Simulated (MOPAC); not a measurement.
# C3H6I2 (1,2-diiodopropane): AM1

Aim: the adiabatic ionisation energy of C3H6I2 (1,2-diiodopropane) at AM1, from 2 runs. 

The calculation is run with MOPAC 23.2.5.

5 further runs of the same task are left out: 1 that didn't finish, 4 set aside as unsound or not needed.

**The experiment to reproduce.**

CRC Handbook of Chemistry and Physics quotes, for the gas at 298.15 K: heat of formation 8.5 kcal/mol.

How close the calculation comes is told below.

## Step 1: The system as given

C3H6I2 has 11 atoms, charge 0, and is taken as a singlet. SMILES: `CC(I)CI`. All atoms were displaced at random from a relaxed shape. The run starts from this shape.

Bond lengths: C1–C2 1.525 Å, C2–I3 2.214 Å, C2–C4 1.496 Å, C4–I5 2.176 Å, C1–H6 1.096 Å, C1–H7 1.069 Å, C1–H8 1.067 Å, C2–H9 1.086 Å, C4–H10 1.104 Å, C4–H11 1.089 Å. Some angles: C1–C2–I3 108.4°, C1–C2–C4 113.9°, I3–C2–C4 106.4°, C2–C4–I5 112.1°, C1–C2–H9 112.6°, I3–C2–H9 104.5°, C4–C2–H9 110.3°, C2–C1–H6 108.5°, C2–C1–H7 110.9°, C2–C1–H8 109.8°.

## Step 2: A structure relaxation at AM1

run.mop reads:

```
AM1 DISP CYCLES=300 SINGLET BONDS PRECISE GNORM=0.02 AUX(PRECISION=6) THREADS=1
AM1 optimise
CC(I)CI
C     -1.113722 1    -0.583481 1     0.421289 1
C      0.325615 1    -0.084631 1     0.484709 1
I      1.658748 1    -1.829277 1     0.768423 1
C      0.784948 1     0.599902 1    -0.763400 1
I     -0.208005 1     2.513649 1    -1.061078 1
H     -1.776526 1     0.281861 1     0.304506 1
H     -1.261436 1    -1.216038 1    -0.428170 1
H     -1.354603 1    -1.106765 1     1.319297 1
H      0.511702 1     0.544151 1     1.349821 1
H      1.861543 1     0.839850 1    -0.720035 1
H      0.578940 1     0.016107 1    -1.658987 1
```

On the command line:

```console
$ mopac run.mop
```

run.out:

```text
MOPAC v23.2.5
AM1 CALCULATION RESULTS
[...]
 *  GNORM      - EXIT WHEN GRADIENT NORM DROPS BELOW 0.020
[...]
           Empirical Formula: C3 H6 I2  =    11 atoms
      MOLECULAR POINT GROUP   :   C1
[...]
 CYCLE:     1 TIME:   0.000 TIME LEFT:  2.00D  GRAD.:   126.859 HEAT:  20.13532
[...]
 CYCLE:    55 TIME:   0.008 TIME LEFT:  2.00D  GRAD.:     0.018 HEAT:  11.98622
[...]
     SCF FIELD WAS ACHIEVED
[...]
                              SUM =         11.98622 KCAL/MOL = FINAL HEAT OF FORMATION
          TOTAL ENERGY            =      -1162.03540 EV
          ELECTRONIC ENERGY       =      -3413.14149 EV
          CORE-CORE REPULSION     =       2251.10609 EV
          COSMO AREA              =        154.79 SQUARE ANGSTROMS
          COSMO VOLUME            =        155.66 CUBIC ANGSTROMS
          GRADIENT NORM           =          0.01839          =       0.00554 PER ATOM
          IONIZATION POTENTIAL    =         10.629332 EV
          HOMO LUMO ENERGIES (EV) =        -10.629 -0.290
          NO. OF FILLED LEVELS    =         16
          MOLECULAR WEIGHT        =        295.8894         POINT GROUP:  C1
[...]
                             CARTESIAN COORDINATES
   1    C       -1.099145820    -0.617825142     0.407017000
   2    C        0.324202624    -0.129190026     0.442712116
   3    I        1.632701926    -1.730446872     0.765597150
   4    C        0.722866926     0.592541396    -0.810469504
   5    I       -0.143986840     2.464935729    -1.009909881
   6    H       -1.800708460     0.248304792     0.304264569
   7    H       -1.269823301    -1.306098174    -0.456630534
   8    H       -1.355929969    -1.158800668     1.350524363
   9    H        0.476205740     0.526884926     1.337580415
  10    H        1.823107885     0.772947896    -0.839118315
  11    H        0.429551401     0.011357721    -1.715902490
           Empirical Formula: C3 H6 I2  =    11 atoms
[...]
              NET ATOMIC CHARGES AND DIPOLE CONTRIBUTIONS
  ATOM NO.   TYPE          CHARGE      No. of ELECS.   s-Pop       p-Pop
    1          C          -0.218054        4.2181     1.22609     2.99196
    2          C          -0.235627        4.2356     1.24425     2.99138
    3          I           0.051080        6.9489     1.97258     4.97634
    4          C          -0.311823        4.3118     1.25578     3.05604
    5          I           0.057927        6.9421     1.97119     4.97088
    6          H           0.094416        0.9056     0.90558
    7          H           0.090096        0.9099     0.90990
    8          H           0.094211        0.9058     0.90579
    9          H           0.127933        0.8721     0.87207
   10          H           0.125632        0.8744     0.87437
   11          H           0.124207        0.8758     0.87579
 DIPOLE           X         Y         Z       TOTAL
 POINT-CHG.    -0.269    -0.013     0.037     0.271
 HYBRID        -0.196    -0.186    -0.092     0.286
 SUM           -0.465    -0.199    -0.055     0.509
[...]
 * JOB ENDED NORMALLY *
[...]
```

Run time: 0.38 s. Hardware: 1 thread of AMD EPYC 7R43 (Zen 3), shared host.

The path in brief:

```csv
step,energy from the first frame kept (eV),largest force (eV/Å)
0,0.0000,2.4676
3,-0.3361,0.6170
6,-0.3494,0.1713
9,-0.3502,0.1617
12,-0.3507,0.0244
15,-0.3511,0.0246
18,-0.3514,0.0333
21,-0.3520,0.0289
24,-0.3525,0.0278
27,-0.3528,0.0186
30,-0.3530,0.0196
33,-0.3531,0.0107
36,-0.3532,0.0048
39,-0.3532,0.0188
42,-0.3533,0.0144
45,-0.3533,0.0069
48,-0.3534,0.0021
51,-0.3534,0.0011
54,-0.3534,0.0005
```

After the run. Bond lengths: C1–C2 1.505 Å, C2–I3 2.093 Å, C2–C4 1.500 Å, C4–I5 2.073 Å, C1–H6 1.119 Å, C1–H7 1.117 Å, C1–H8 1.117 Å, C2–H9 1.120 Å, C4–H10 1.115 Å, C4–H11 1.115 Å. Some angles: C1–C2–I3 110.3°, C1–C2–C4 112.8°, I3–C2–C4 109.3°, C2–C4–I5 113.8°, C1–C2–H9 109.7°, I3–C2–H9 103.9°, C4–C2–H9 110.5°, C2–C1–H6 110.1°, C2–C1–H7 111.3°, C2–C1–H8 110.8°.

## Step 3: The doublet cation: a geometry optimisation at AM1

mol.mop reads:

```
AM1 DISP DOUBLET GNORM=0.05 CHARGE=1 CYCLES=300 THREADS=1 AUX(PRECISION=6)
optimise of C3H6I2

C -1.099146 1 -0.617825 1 0.407017 1
C 0.324203 1 -0.129190 1 0.442712 1
I 1.632702 1 -1.730447 1 0.765597 1
C 0.722867 1 0.592541 1 -0.810470 1
I -0.143987 1 2.464936 1 -1.009910 1
H -1.800708 1 0.248305 1 0.304265 1
H -1.269823 1 -1.306098 1 -0.456631 1
H -1.355930 1 -1.158801 1 1.350524 1
H 0.476206 1 0.526885 1 1.337580 1
H 1.823108 1 0.772948 1 -0.839118 1
H 0.429551 1 0.011358 1 -1.715902 1
```

On the command line:

```console
$ mopac mol.mop
```

mol.out, cut to the lines that bear on the results:

```text
MOPAC v23.2.5
AM1 CALCULATION RESULTS
[...]
 *  GNORM      - EXIT WHEN GRADIENT NORM DROPS BELOW 0.050
[...]
           Empirical Formula: C3 H6 I2  =    11 atoms
      MOLECULAR POINT GROUP   :   C1
[...]
 CYCLE:     1 TIME:   0.016 TIME LEFT:  2.00D  GRAD.:    85.998 HEAT:  237.2985
[...]
 CYCLE:    76 TIME:   0.008 TIME LEFT:  2.00D  GRAD.:     0.041 HEAT:  230.5404
[...]
     SCF FIELD WAS ACHIEVED
[...]
                              SUM =        230.54038 KCAL/MOL = FINAL HEAT OF FORMATION
          TOTAL ENERGY            =      -1152.55800 EV
          ELECTRONIC ENERGY       =      -3370.96558 EV
          CORE-CORE REPULSION     =       2218.40759 EV
          COSMO AREA              =        157.21 SQUARE ANGSTROMS
          COSMO VOLUME            =        158.27 CUBIC ANGSTROMS
          GRADIENT NORM           =          0.04098          =       0.01236 PER ATOM
          IONIZATION POTENTIAL    =         14.957618 EV
          ALPHA SOMO LUMO (EV)    =        -14.958 -6.975
          BETA  SOMO LUMO (EV)    =        -14.969 -7.668
          NO. OF ALPHA ELECTRONS  =         16
          NO. OF BETA  ELECTRONS  =         15
          MOLECULAR WEIGHT        =        295.8894         POINT GROUP:  C1
[...]
                             CARTESIAN COORDINATES
[...]
              NET ATOMIC CHARGES AND DIPOLE CONTRIBUTIONS
  ATOM NO.   TYPE          CHARGE      No. of ELECS.   s-Pop       p-Pop
    1          C          -0.295581        4.2956     1.23288     3.06270
    2          C           0.107215        3.8928     1.29067     2.60212
    3          I           0.394133        6.6059     1.99000     4.61587
    4          C          -0.427316        4.4273     1.26079     3.16653
    5          I           0.235812        6.7642     1.97971     4.78447
    6          H           0.183192        0.8168     0.81681
    7          H           0.140633        0.8594     0.85937
    8          H           0.147727        0.8523     0.85227
    9          H           0.172248        0.8278     0.82775
   10          H           0.173548        0.8265     0.82645
   11          H           0.168390        0.8316     0.83161
 DIPOLE           X         Y         Z       TOTAL
 POINT-CHG.    -1.055    -2.827     2.116     3.685
 HYBRID         0.444    -0.934     0.076     1.037
 SUM           -0.611    -3.761     2.192     4.396
[...]
 * JOB ENDED NORMALLY *
[...]
```

It took 0.44 s on 1 thread of AMD EPYC 7R43 (Zen 3), shared host.

The path in brief:

```csv
step,energy from the first frame kept (eV),largest force (eV/Å)
0,0.0000,3.0841
4,-0.2603,0.8765
8,-0.2841,0.4798
12,-0.2897,0.0524
16,-0.2908,0.0459
20,-0.2917,0.0279
24,-0.2922,0.0238
28,-0.2925,0.0288
32,-0.2927,0.0130
36,-0.2928,0.0150
40,-0.2929,0.0050
44,-0.2929,0.0055
48,-0.2929,0.0025
52,-0.2930,0.0038
56,-0.2930,0.0030
60,-0.2930,0.0022
64,-0.2930,0.0134
68,-0.2930,0.0027
72,-0.2930,0.0015
75,-0.2931,0.0008
```

After the run. Bond lengths: C1–C2 1.478 Å, C2–I3 2.344 Å, C2–C4 1.470 Å, C4–I5 2.075 Å, C1–H6 1.131 Å, C1–H7 1.120 Å, C1–H8 1.120 Å, C2–H9 1.118 Å, C4–H10 1.119 Å, C4–H11 1.118 Å. Some angles: C1–C2–I3 104.6°, C1–C2–C4 118.3°, I3–C2–C4 105.0°, C2–C4–I5 109.2°, C1–C2–H9 115.5°, I3–C2–H9 92.2°, C4–C2–H9 116.0°, C2–C1–H6 107.8°, C2–C1–H7 113.0°, C2–C1–H8 112.9°.

## Step 4: Outcome

Level: AM1.

| quantity | value |
| --- | --- |
| run 1, AM1: total energy at the end | -42.70401 Eh |
| run 1, AM1: dipole moment | 0.51 D |
| run 1, AM1: HOMO energy | -10.63 eV |
| run 1, AM1: LUMO energy | -0.29 eV |
| run 1, AM1: HOMO–LUMO gap | 10.34 eV |
| run 1, AM1: heat of formation | 12.0 kcal/mol |
| doublet cation: total energy at the end | -42.35573 Eh |
| doublet cation: HOMO energy (over α and β) | -14.96 eV |
| doublet cation: LUMO energy (over α and β) | -7.67 eV |
| doublet cation: heat of formation | 230.5 kcal/mol |
| doublet cation: ⟨S²⟩ | 0.775 |
| adiabatic ionisation energy (to the doublet cation, no zero-point term) | 9.477 eV |

The adiabatic ionisation energy (to the doublet cation, no zero-point term) is 9.48 eV (219 kcal/mol). The optimisation (run 1, AM1) took 54 steps and changed the energy by -0.353 eV. The measured heat of formation at 298 K is 8.5 kcal/mol (CRC Handbook of Chemistry and Physics); the method is off by +3.5 kcal/mol. The optimisation (doublet cation) took 75 steps and changed the energy by -0.293 eV.
